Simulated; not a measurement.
NiRh: the effect of functional

The system is NiRh.

```xyz
2
Lattice="1.3053 0.7536 4.0841 -1.3053 0.7536 4.0841 0.0000 -1.5072 4.0841" Properties=species:S:1:pos:R:3 pbc="T T T"
Rh    0.0000    0.0000    6.1262
Ni    0.0000    0.0000    0.0000
```

The cell comes from a database or a generator and needn't be the stable form of this composition.

The cell isn't the ideal one: volume scaled by 0.98.

Alike in all runs:

* Program: an electronic-structure code
* Task: single point
* Potentials or basis: built-in PAW
* k mesh: 12 × 12 × 12
* Occupations: fermi-dirac, width 0.05 eV
* Spin: collinear spin, ferromagnetic start
* Starting moments: [0.6, 1.0] μB

```csv
functional,cutoff,pressure (GPa),moment (μB)
LDA,420 eV (not typed: the program's choice for these potentials),?,?
PBEsol,420 eV (not typed: the program's choice for these potentials),2.7,0.85
r2SCAN,500 eV (not typed: the program's choice for these potentials),9.3,1.63
```

What does the run with functional LDA give?

Pressure -5.4 GPa; moment 0.00 μB.

Caveats: the PAW data sets come from PBE, with cores solved anew for the run's functional, which leaves a small shift of forces and pressure; the starting moments weren't kept (some runs); the magnetic or orbital state may not be the lowest (some runs).

Wall-clock times with 2 atoms in the input: PBEsol single point, 20 s on one thread of Intel Xeon at 2.3 GHz; LDA single point, 47 s on one thread of Intel Xeon at 2.3 GHz; r2SCAN single point, 69 s on 2 threads of Intel Xeon at 2.5 GHz (Skylake/Cascade Lake). This isn't a like-for-like benchmark. The hosts were shared with other jobs. The program was a development build.
